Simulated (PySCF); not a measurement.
# From one method to the next for PAt (triplet), part 2 of 3

PySCF 2.14.0; each run moves one setting of the base script, with the edits that it forces. The steps go on from the part before.

## Step 3: R2scan

Run 1 changes functional: mn15l → r2scan.

input.py

```python
from pyscf import gto, dft

mol = gto.M(
    atom='P 0 0 0; At 0 0 2.49',
    basis='x2c-svpall',
    charge=0,
    spin=2,
    verbose=4,
)
mf = dft.UKS(mol, xc='r2scan')
mf = mf.sfx2c1e()
mf.kernel()
mf.analyze()
print('orbital energies (hartree):', [e[max(0, n-3):n+3].round(4) for e, n in zip(mf.mo_energy, mol.nelec)])
```

Run with:

```
$ OMP_NUM_THREADS=1 python input.py
```

The program printed:

```text
PySCF version 2.14.0

[INPUT] verbose = 4
[INPUT] num. atoms = 2
[INPUT] num. electrons = 100
[INPUT] charge = 0
[INPUT] spin (= nelec alpha-beta = 2S) = 2
[INPUT] symmetry False subgroup None
[INPUT] Mole.unit = angstrom
[INPUT] Symbol           X                Y                Z      unit          X                Y                Z       unit  Magmom
[INPUT]  1 P      0.000000000000   0.000000000000   0.000000000000 AA    0.000000000000   0.000000000000   0.000000000000 Bohr   0.0
[INPUT]  2 At     0.000000000000   0.000000000000   2.490000000000 AA    0.000000000000   0.000000000000   4.705418050167 Bohr   0.0

nuclear repulsion = 270.964234507229
number of shells = 7
number of NR pGTOs = 218
number of NR cGTOs = 80
basis = x2c-svpall
ecp = {}

******** <class 'pyscf.x2c.sfx2c1e.sfX2C1eUKS'> ********
method = sfX2C1eUKS
initial guess = minao
damping factor = 0
level_shift factor = 0
DIIS = <class 'pyscf.scf.diis.CDIIS'>
diis_start_cycle = 1
diis_space = 8
diis_damp = 0
SCF conv_tol = 1e-09
SCF conv_tol_grad = None
SCF max_cycles = 50
direct_scf = True
direct_scf_tol = 1e-13
number electrons alpha = 51  beta = 49
XC library pyscf.dft.libxc version 7.0.0
    S. Lehtola, C. Steigemann, M. J.T. Oliveira, and M. A.L. Marques.,  SoftwareX 7, 1–5 (2018)
XC functionals = r2scan
    J. W. Furness, A. D. Kaplan, J. Ning, J. P. Perdew, and J. Sun.,  J. Phys. Chem. Lett. 11, 8208-8215 (2020)
    J. W. Furness, A. D. Kaplan, J. Ning, J. P. Perdew, and J. Sun.,  J. Phys. Chem. Lett. 11, 9248-9248 (2020)
    J. W. Furness, A. D. Kaplan, J. Ning, J. P. Perdew, and J. Sun.,  J. Phys. Chem. Lett. 11, 8208-8215 (2020)
    J. W. Furness, A. D. Kaplan, J. Ning, J. P. Perdew, and J. Sun.,  J. Phys. Chem. Lett. 11, 9248-9248 (2020)
radial grids:
    Treutler-Ahlrichs [JCP 102, 346 (1995); DOI:10.1063/1.469408] (M4) radial grids

becke partition: Becke, JCP 88, 2547 (1988); DOI:10.1063/1.454033
pruning grids: <function nwchem_prune>
grids dens level: 3
symmetrized grids: False
atomic radii adjust function: <function treutler_atomic_radii_adjust>
small_rho_cutoff = 0

******** <class 'pyscf.x2c.sfx2c1e.SpinFreeX2CHelper'> ********
approx = 1e
xuncontract = 1
Set gradient conv threshold to 3.16228e-05
tot grids = 43192
init E= -23219.4781616787
[... the frontier-level lines of each cycle are left out ...]

cycle= 1 E= -23219.7989297779  delta_E= -0.321  |g|= 0.0998  |ddm|= 1.41
cycle= 2 E= -23219.7939526786  delta_E= 0.00498  |g|= 0.133  |ddm|= 0.334
cycle= 3 E= -23219.8041882359  delta_E= -0.0102  |g|= 0.0527  |ddm|= 0.288
cycle= 4 E= -23219.8063288753  delta_E= -0.00214  |g|= 0.0111  |ddm|= 0.0994
cycle= 5 E= -23219.8064240725  delta_E= -9.52e-05  |g|= 0.00291  |ddm|= 0.0214
cycle= 6 E= -23219.8064283303  delta_E= -4.26e-06  |g|= 0.00102  |ddm|= 0.00525
cycle= 7 E= -23219.8064290688  delta_E= -7.38e-07  |g|= 0.000326  |ddm|= 0.00231
cycle= 8 E= -23219.8064291921  delta_E= -1.23e-07  |g|= 5.07e-05  |ddm|= 0.000829
cycle= 9 E= -23219.8064291947  delta_E= -2.55e-09  |g|= 9.96e-06  |ddm|= 0.000136
cycle= 10 E= -23219.8064291949  delta_E= -2.29e-10  |g|= 2.98e-06  |ddm|= 4.67e-05
Extra cycle  E= -23219.8064291949  delta_E= 7.28e-12  |g|= 3.92e-06  |ddm|= 1.44e-05
converged SCF energy = -23219.8064291949  <S^2> = 2.0085712  2S+1 = 3.0057087
**** SCF Summaries ****
Total Energy =                      -23219.806429194919474
Nuclear Repulsion Energy =             270.964234507228866
One-electron Energy =               -32237.545953077842569
Two-electron Energy =                 8746.775289375693319
Two-electron Coulomb Energy =         9191.157891299382754
DFT Exchange-Correlation Energy =     -444.382601923690004
**** MO energy ****
                             alpha | beta                alpha | beta
MO #1   energy= -3515.28648744599  | -3515.28623588859  occ= 1 | 1
MO #2   energy= -638.209703472876  | -638.209650316     occ= 1 | 1
MO #3   energy= -545.713743195282  | -545.713733820222  occ= 1 | 1
MO #4   energy= -545.713039882042  | -545.712797770237  occ= 1 | 1
MO #5   energy= -545.71303988204   | -545.712797770235  occ= 1 | 1
MO #6   energy= -156.165044085901  | -156.164950514461  occ= 1 | 1
MO #7   energy= -129.701120502377  | -129.701099425456  occ= 1 | 1
MO #8   energy= -129.69896253235   | -129.698779333928  occ= 1 | 1
MO #9   energy= -129.698962532339  | -129.698779333917  occ= 1 | 1
MO #10  energy= -102.480778157731  | -102.480729485514  occ= 1 | 1
MO #11  energy= -102.480261659424  | -102.480149773059  occ= 1 | 1
MO #12  energy= -102.48026165942   | -102.480149773055  occ= 1 | 1
MO #13  energy= -102.478817420949  | -102.47860972232   occ= 1 | 1
MO #14  energy= -102.478817414355  | -102.478609714312  occ= 1 | 1
MO #15  energy= -76.9811727842072  | -76.9723887164492  occ= 1 | 1
MO #16  energy= -37.023708769559   | -37.0234464454285  occ= 1 | 1
MO #17  energy= -28.2740917546367  | -28.2740167445196  occ= 1 | 1
MO #18  energy= -28.2692598203562  | -28.2689012244339  occ= 1 | 1
MO #19  energy= -28.2692598203414  | -28.2689012244193  occ= 1 | 1
MO #20  energy= -18.0854956580475  | -18.0853704031512  occ= 1 | 1
MO #21  energy= -18.0841929381267  | -18.0839500480323  occ= 1 | 1
MO #22  energy= -18.0841929380906  | -18.0839500479956  occ= 1 | 1
MO #23  energy= -18.0805712732172  | -18.0801202324715  occ= 1 | 1
MO #24  energy= -18.0805696533987  | -18.08011861172    occ= 1 | 1
MO #25  energy= -7.15549903094802  | -7.15533326545526  occ= 1 | 1
MO #26  energy= -7.15491790229019  | -7.15469413184686  occ= 1 | 1
MO #27  energy= -7.15491790227927  | -7.15469413183556  occ= 1 | 1
MO #28  energy= -7.1531849429914   | -7.15281651089771  occ= 1 | 1
MO #29  energy= -7.15317901541466  | -7.15281048391581  occ= 1 | 1
MO #30  energy= -7.15031019123226  | -7.14978076144336  occ= 1 | 1
MO #31  energy= -7.15031019122325  | -7.14978076143437  occ= 1 | 1
MO #32  energy= -6.92079788068309  | -6.92002114532125  occ= 1 | 1
MO #33  energy= -6.54275608976719  | -6.53706978922133  occ= 1 | 1
MO #34  energy= -4.65743491509397  | -4.65162205109629  occ= 1 | 1
MO #35  energy= -4.65743491505439  | -4.64417195393711  occ= 1 | 1
MO #36  energy= -4.65675529530285  | -4.64417195389945  occ= 1 | 1
MO #37  energy= -4.39812901426696  | -4.39789034959202  occ= 1 | 1
MO #38  energy= -4.38569733783933  | -4.38493323164951  occ= 1 | 1
MO #39  energy= -4.38569733780302  | -4.38493323161221  occ= 1 | 1
MO #40  energy= -1.47602743290491  | -1.47548646940938  occ= 1 | 1
MO #41  energy= -1.47064923374242  | -1.46980085391394  occ= 1 | 1
MO #42  energy= -1.47064923370994  | -1.46980085388182  occ= 1 | 1
MO #43  energy= -1.45945807861088  | -1.4576790395924   occ= 1 | 1
MO #44  energy= -1.45945719693273  | -1.45767836916853  occ= 1 | 1
MO #45  energy= -0.745552324778423 | -0.738692099004596 occ= 1 | 1
MO #46  energy= -0.558717241402566 | -0.490437859604669 occ= 1 | 1
MO #47  energy= -0.313021903074088 | -0.295375781750471 occ= 1 | 1
MO #48  energy= -0.282903391190451 | -0.25812162862452  occ= 1 | 1
MO #49  energy= -0.28290339109874  | -0.258121628495778 occ= 1 | 1
MO #50  energy= -0.207574787982068 | -0.125491592605505 occ= 1 | 0
MO #51  energy= -0.207574787849371 | -0.125491592545234 occ= 1 | 0
MO #52  energy= -0.0873871892390374 | -0.0611888684479371 occ= 0 | 0
MO #53  energy= 0.205069795439726  | 0.238931467209066  occ= 0 | 0
MO #54  energy= 0.281373694283514  | 0.298761208356814  occ= 0 | 0
MO #55  energy= 0.281373694319938  | 0.298761208390231  occ= 0 | 0
MO #56  energy= 0.31242641514342   | 0.336174569936817  occ= 0 | 0
MO #57  energy= 0.323000814754338  | 0.336177185303241  occ= 0 | 0
MO #58  energy= 0.323003377594235  | 0.348003055842362  occ= 0 | 0
MO #59  energy= 0.34010277840968   | 0.366362672764714  occ= 0 | 0
MO #60  energy= 0.490644613932293  | 0.556699273195715  occ= 0 | 0
MO #61  energy= 0.490654761694059  | 0.556699273396238  occ= 0 | 0
MO #62  energy= 0.50769496022438   | 0.57548239189387   occ= 0 | 0
MO #63  energy= 0.507694960262563  | 0.593986271759902  occ= 0 | 0
MO #64  energy= 0.53506527309839   | 0.593986271809228  occ= 0 | 0
MO #65  energy= 0.535065273271553  | 0.612304938116279  occ= 0 | 0
MO #66  energy= 0.555258446088922  | 0.612316741468909  occ= 0 | 0
MO #67  energy= 0.670189013030128  | 0.725885205728474  occ= 0 | 0
MO #68  energy= 0.670189013133623  | 0.726982587307492  occ= 0 | 0
MO #69  energy= 0.712926829275908  | 0.726982587377955  occ= 0 | 0
MO #70  energy= 0.955427061803243  | 0.987854864331209  occ= 0 | 0
MO #71  energy= 2.11944850316187   | 2.11997109617261   occ= 0 | 0
MO #72  energy= 2.11944850317603   | 2.11997109618671   occ= 0 | 0
MO #73  energy= 2.12394980453337   | 2.12440093088551   occ= 0 | 0
MO #74  energy= 2.12396050603256   | 2.12441192235686   occ= 0 | 0
MO #75  energy= 2.12957488860935   | 2.13038407882694   occ= 0 | 0
MO #76  energy= 2.13317857202194   | 2.13350429124914   occ= 0 | 0
MO #77  energy= 2.13317857203493   | 2.13350429126212   occ= 0 | 0
MO #78  energy= 4.47231852437181   | 4.47546901726209   occ= 0 | 0
MO #79  energy= 4.47231852440567   | 4.47546901729528   occ= 0 | 0
MO #80  energy= 4.51237097568623   | 4.51722279313463   occ= 0 | 0

To work with the spin densities directly, `use mulliken_meta_spin()` only printing them here.

 ** Mulliken spin pop alpha/beta on meta-lowdin orthogonal AOs **
 ** Mulliken Spin Density (per AO)  **
spin_pop of  0 P 1s        0.00000
spin_pop of  0 P 2s        0.00024
spin_pop of  0 P 3s        0.01593
spin_pop of  0 P 4s        0.00041
spin_pop of  0 P 2px       0.00007
spin_pop of  0 P 2py       0.00007
spin_pop of  0 P 2pz       0.00000
spin_pop of  0 P 3px       0.88359
spin_pop of  0 P 3py       0.88359
spin_pop of  0 P 3pz       0.02762
spin_pop of  0 P 4px       0.00023
spin_pop of  0 P 4py       0.00023
spin_pop of  0 P 4pz       0.00033
spin_pop of  0 P 3dxy     -0.00000
spin_pop of  0 P 3dyz      0.00038
spin_pop of  0 P 3dz^2    -0.00006
spin_pop of  0 P 3dxz      0.00038
spin_pop of  0 P 3dx2-y2   -0.00000
spin_pop of  1 At 1s        0.00000
spin_pop of  1 At 2s        0.00000
spin_pop of  1 At 3s        0.00000
spin_pop of  1 At 4s       -0.00000
spin_pop of  1 At 5s       -0.00000
spin_pop of  1 At 6s        0.00216
spin_pop of  1 At 7s        0.00034
spin_pop of  1 At 2px       0.00000
spin_pop of  1 At 2py       0.00000
spin_pop of  1 At 2pz       0.00000
spin_pop of  1 At 3px       0.00000
spin_pop of  1 At 3py       0.00000
spin_pop of  1 At 3pz      -0.00000
spin_pop of  1 At 4px       0.00000
spin_pop of  1 At 4py       0.00000
spin_pop of  1 At 4pz      -0.00000
spin_pop of  1 At 5px      -0.00000
spin_pop of  1 At 5py      -0.00000
spin_pop of  1 At 5pz      -0.00000
spin_pop of  1 At 6px       0.11513
spin_pop of  1 At 6py       0.11513
spin_pop of  1 At 6pz      -0.04662
spin_pop of  1 At 7px       0.00011
spin_pop of  1 At 7py       0.00011
spin_pop of  1 At 7pz       0.00029
spin_pop of  1 At 8px       0.00000
spin_pop of  1 At 8py       0.00000
spin_pop of  1 At 8pz       0.00001
spin_pop of  1 At 3dxy     -0.00000
spin_pop of  1 At 3dyz      0.00000
spin_pop of  1 At 3dz^2     0.00000
spin_pop of  1 At 3dxz      0.00000
spin_pop of  1 At 3dx2-y2   -0.00000
spin_pop of  1 At 4dxy     -0.00000
spin_pop of  1 At 4dyz      0.00000
spin_pop of  1 At 4dz^2     0.00000
spin_pop of  1 At 4dxz      0.00000
spin_pop of  1 At 4dx2-y2   -0.00000
spin_pop of  1 At 5dxy     -0.00003
spin_pop of  1 At 5dyz      0.00000
spin_pop of  1 At 5dz^2    -0.00001
spin_pop of  1 At 5dxz      0.00000
spin_pop of  1 At 5dx2-y2   -0.00003
spin_pop of  1 At 6dxy      0.00003
spin_pop of  1 At 6dyz      0.00047
spin_pop of  1 At 6dz^2    -0.00066
spin_pop of  1 At 6dxz      0.00047
spin_pop of  1 At 6dx2-y2    0.00003
spin_pop of  1 At 4f-3     -0.00000
spin_pop of  1 At 4f-2     -0.00000
spin_pop of  1 At 4f-1     -0.00000
spin_pop of  1 At 4f+0     -0.00000
spin_pop of  1 At 4f+1     -0.00000
spin_pop of  1 At 4f+2     -0.00000
spin_pop of  1 At 4f+3     -0.00000
spin_pop of  1 At 5f-3      0.00000
spin_pop of  1 At 5f-2      0.00000
spin_pop of  1 At 5f-1      0.00002
spin_pop of  1 At 5f+0     -0.00000
spin_pop of  1 At 5f+1      0.00002
spin_pop of  1 At 5f+2      0.00000
spin_pop of  1 At 5f+3      0.00000
 ** Mulliken Spin Density (per atom)  **
spin density of  0 P =      1.81301
spin density of  1 At =      0.18699
 ** Mulliken pop alpha/beta on meta-lowdin orthogonal AOs **
 ** Mulliken pop       alpha | beta **
pop of  0 P 1s        1.00000 | 1.00000
pop of  0 P 2s        0.99965 | 0.99940
pop of  0 P 3s        0.97765 | 0.96172
pop of  0 P 4s        0.00216 | 0.00175
pop of  0 P 2px       0.99997 | 0.99990
pop of  0 P 2py       0.99997 | 0.99990
pop of  0 P 2pz       0.99992 | 0.99992
pop of  0 P 3px       0.99718 | 0.11359
pop of  0 P 3py       0.99718 | 0.11359
pop of  0 P 3pz       0.45053 | 0.42291
pop of  0 P 4px       0.00026 | 0.00003
pop of  0 P 4py       0.00026 | 0.00003
pop of  0 P 4pz       0.00152 | 0.00119
pop of  0 P 3dxy      0.00000 | 0.00000
pop of  0 P 3dyz      0.00176 | 0.00138
pop of  0 P 3dz^2     0.00435 | 0.00440
pop of  0 P 3dxz      0.00176 | 0.00138
pop of  0 P 3dx2-y2    0.00000 | 0.00000
pop of  1 At 1s        1.00000 | 1.00000
pop of  1 At 2s        1.00000 | 1.00000
pop of  1 At 3s        1.00000 | 1.00000
pop of  1 At 4s        1.00000 | 1.00000
pop of  1 At 5s        0.99999 | 0.99999
pop of  1 At 6s        0.97378 | 0.97161
pop of  1 At 7s        0.00123 | 0.00089
pop of  1 At 2px       1.00000 | 1.00000
pop of  1 At 2py       1.00000 | 1.00000
pop of  1 At 2pz       1.00000 | 1.00000
pop of  1 At 3px       1.00000 | 1.00000
pop of  1 At 3py       1.00000 | 1.00000
pop of  1 At 3pz       1.00000 | 1.00000
pop of  1 At 4px       1.00000 | 1.00000
pop of  1 At 4py       1.00000 | 1.00000
pop of  1 At 4pz       1.00000 | 1.00000
pop of  1 At 5px       1.00000 | 1.00000
pop of  1 At 5py       1.00000 | 1.00000
pop of  1 At 5pz       1.00000 | 1.00000
pop of  1 At 6px       0.99851 | 0.88338
pop of  1 At 6py       0.99851 | 0.88338
pop of  1 At 6pz       0.58456 | 0.63118
pop of  1 At 7px       0.00022 | 0.00011
pop of  1 At 7py       0.00022 | 0.00011
pop of  1 At 7pz       0.00231 | 0.00202
pop of  1 At 8px       0.00001 | 0.00001
pop of  1 At 8py       0.00001 | 0.00001
pop of  1 At 8pz       0.00002 | 0.00001
pop of  1 At 3dxy      1.00000 | 1.00000
pop of  1 At 3dyz      1.00000 | 1.00000
pop of  1 At 3dz^2     1.00000 | 1.00000
pop of  1 At 3dxz      1.00000 | 1.00000
pop of  1 At 3dx2-y2    1.00000 | 1.00000
pop of  1 At 4dxy      1.00000 | 1.00000
pop of  1 At 4dyz      1.00000 | 1.00000
pop of  1 At 4dz^2     0.99999 | 0.99999
pop of  1 At 4dxz      1.00000 | 1.00000
pop of  1 At 4dx2-y2    1.00000 | 1.00000
pop of  1 At 5dxy      0.99989 | 0.99992
pop of  1 At 5dyz      0.99987 | 0.99987
pop of  1 At 5dz^2     0.99980 | 0.99980
pop of  1 At 5dxz      0.99987 | 0.99987
pop of  1 At 5dx2-y2    0.99989 | 0.99992
pop of  1 At 6dxy      0.00011 | 0.00008
pop of  1 At 6dyz      0.00221 | 0.00174
pop of  1 At 6dz^2     0.00253 | 0.00319
pop of  1 At 6dxz      0.00221 | 0.00174
pop of  1 At 6dx2-y2    0.00011 | 0.00008
pop of  1 At 4f-3      0.99998 | 0.99998
pop of  1 At 4f-2      0.99998 | 0.99998
pop of  1 At 4f-1      0.99998 | 0.99998
pop of  1 At 4f+0      0.99998 | 0.99998
pop of  1 At 4f+1      0.99998 | 0.99998
pop of  1 At 4f+2      0.99998 | 0.99998
pop of  1 At 4f+3      0.99998 | 0.99998
pop of  1 At 5f-3      0.00002 | 0.00002
pop of  1 At 5f-2      0.00002 | 0.00002
pop of  1 At 5f-1      0.00005 | 0.00003
pop of  1 At 5f+0      0.00006 | 0.00006
pop of  1 At 5f+1      0.00005 | 0.00003
pop of  1 At 5f+2      0.00002 | 0.00002
pop of  1 At 5f+3      0.00002 | 0.00002
In total            51.00000 | 49.00000
 ** Mulliken atomic charges   ( Nelec_alpha | Nelec_beta ) **
charge of  0P =     -0.05518  (     8.43410      6.62109 )
charge of  1At =      0.05518  (    42.56590     42.37891 )
Dipole moment(X, Y, Z, Debye):  0.00000,  0.00000,  0.72131
orbital energies (hartree): [array([-0.2829, -0.2076, -0.2076, -0.0874,  0.2051,  0.2814]), array([-0.2954, -0.2581, -0.2581, -0.1255, -0.1255, -0.0612])]
```

Wall time 12 s (1 thread of Intel Xeon 6975P-C, shared host).

Result: E(SCF) = -23219.806429 Eh, 10 cycles, ⟨S²⟩ = 2.009, μ = 0.72 D.

## Step 4: MP2 (UHF)

Run 2 changes step after the SCF: analyze → mp2; SCF type: UKS → UHF; functional: mn15l → none (Hartree–Fock); frozen orbitals: none → 39.

input.py

```python
from pyscf import gto, scf, mp

mol = gto.M(
    atom='P 0 0 0; At 0 0 2.49',
    basis='x2c-svpall',
    charge=0,
    spin=2,
    verbose=4,
)
mf = scf.UHF(mol)
mf = mf.sfx2c1e()
mf.kernel()
mp.MP2(mf, frozen=39).kernel()
mf.dip_moment()
print('orbital energies (hartree):', [e[max(0, n-3):n+3].round(4) for e, n in zip(mf.mo_energy, mol.nelec)])
```

Run with:

```
$ OMP_NUM_THREADS=1 python input.py
```

The program printed:

```text
PySCF version 2.14.0

[INPUT] verbose = 4
[INPUT] num. atoms = 2
[INPUT] num. electrons = 100
[INPUT] charge = 0
[INPUT] spin (= nelec alpha-beta = 2S) = 2
[INPUT] symmetry False subgroup None
[INPUT] Mole.unit = angstrom
[INPUT] Symbol           X                Y                Z      unit          X                Y                Z       unit  Magmom
[INPUT]  1 P      0.000000000000   0.000000000000   0.000000000000 AA    0.000000000000   0.000000000000   0.000000000000 Bohr   0.0
[INPUT]  2 At     0.000000000000   0.000000000000   2.490000000000 AA    0.000000000000   0.000000000000   4.705418050167 Bohr   0.0

nuclear repulsion = 270.964234507229
number of shells = 7
number of NR pGTOs = 218
number of NR cGTOs = 80
basis = x2c-svpall
ecp = {}

******** <class 'pyscf.x2c.sfx2c1e.sfX2C1eUHF'> ********
method = sfX2C1eUHF
initial guess = minao
damping factor = 0
level_shift factor = 0
DIIS = <class 'pyscf.scf.diis.CDIIS'>
diis_start_cycle = 1
diis_space = 8
diis_damp = 0
SCF conv_tol = 1e-09
SCF conv_tol_grad = None
SCF max_cycles = 50
direct_scf = True
direct_scf_tol = 1e-13
number electrons alpha = 51  beta = 49

******** <class 'pyscf.x2c.sfx2c1e.SpinFreeX2CHelper'> ********
approx = 1e
xuncontract = 1
Set gradient conv threshold to 3.16228e-05
init E= -23212.3492937232
[... the frontier-level lines of each cycle are left out ...]

cycle= 1 E= -23212.8241896245  delta_E= -0.475  |g|= 0.143  |ddm|= 1.31
cycle= 2 E= -23212.8435720714  delta_E= -0.0194  |g|= 0.0779  |ddm|=  0.3
cycle= 3 E= -23212.8482284485  delta_E= -0.00466  |g|= 0.0355  |ddm|= 0.11
cycle= 4 E= -23212.8502855551  delta_E= -0.00206  |g|= 0.0136  |ddm|= 0.0827
cycle= 5 E= -23212.8508653245  delta_E= -0.00058  |g|= 0.00585  |ddm|= 0.0525
cycle= 6 E= -23212.8509868236  delta_E= -0.000121  |g|= 0.00203  |ddm|= 0.0278
cycle= 7 E= -23212.8510004356  delta_E= -1.36e-05  |g|= 0.000746  |ddm|= 0.00999
cycle= 8 E= -23212.8510025847  delta_E= -2.15e-06  |g|= 0.000477  |ddm|= 0.00353
cycle= 9 E= -23212.8510039036  delta_E= -1.32e-06  |g|= 0.000323  |ddm|= 0.00328
cycle= 10 E= -23212.8510046701  delta_E= -7.66e-07  |g|= 0.000166  |ddm|= 0.00328
cycle= 11 E= -23212.851004866  delta_E= -1.96e-07  |g|= 3.82e-05  |ddm|= 0.00235
cycle= 12 E= -23212.8510048697  delta_E= -3.65e-09  |g|= 1.35e-05  |ddm|= 0.000267
cycle= 13 E= -23212.8510048699  delta_E= -2.04e-10  |g|= 3.35e-06  |ddm|= 4.82e-05
Extra cycle  E= -23212.8510048699  delta_E= -1.46e-11  |g|= 1.61e-06  |ddm|= 9.19e-06
converged SCF energy = -23212.8510048699  <S^2> = 2.0229189  2S+1 = 3.0152405

******** <class 'pyscf.mp.ump2.UMP2'> ********
nocc = (np.int64(12), np.int64(10)), nmo = (41, 41)
frozen orbitals 39
E(UMP2) = -23213.3029596205  E_corr = -0.451954750582205
E(SCS-UMP2) = -23213.2511561491  E_corr = -0.400151279212427
E_corr(same-spin) = -0.164070486330252
E_corr(oppo-spin) = -0.287884264251953
Dipole moment(X, Y, Z, Debye):  0.00000,  0.00000, -0.09010
orbital energies (hartree): [array([-0.4197, -0.3307, -0.3307,  0.0629,  0.3631,  0.4718]), array([-0.395 , -0.3609, -0.3609,  0.0466,  0.0466,  0.0944])]
```

Wall time 4.4 s (1 thread of Intel Xeon 6975P-C, shared host).

Outcome: E(SCF) = -23212.851005 Eh, 13 cycles, E(MP2) − E(SCF) = -0.45195 Eh, ⟨S²⟩ = 2.023, μ = 0.09 D (reversed against the base) (of the SCF density).

(Part 2 of 3 ends here.)
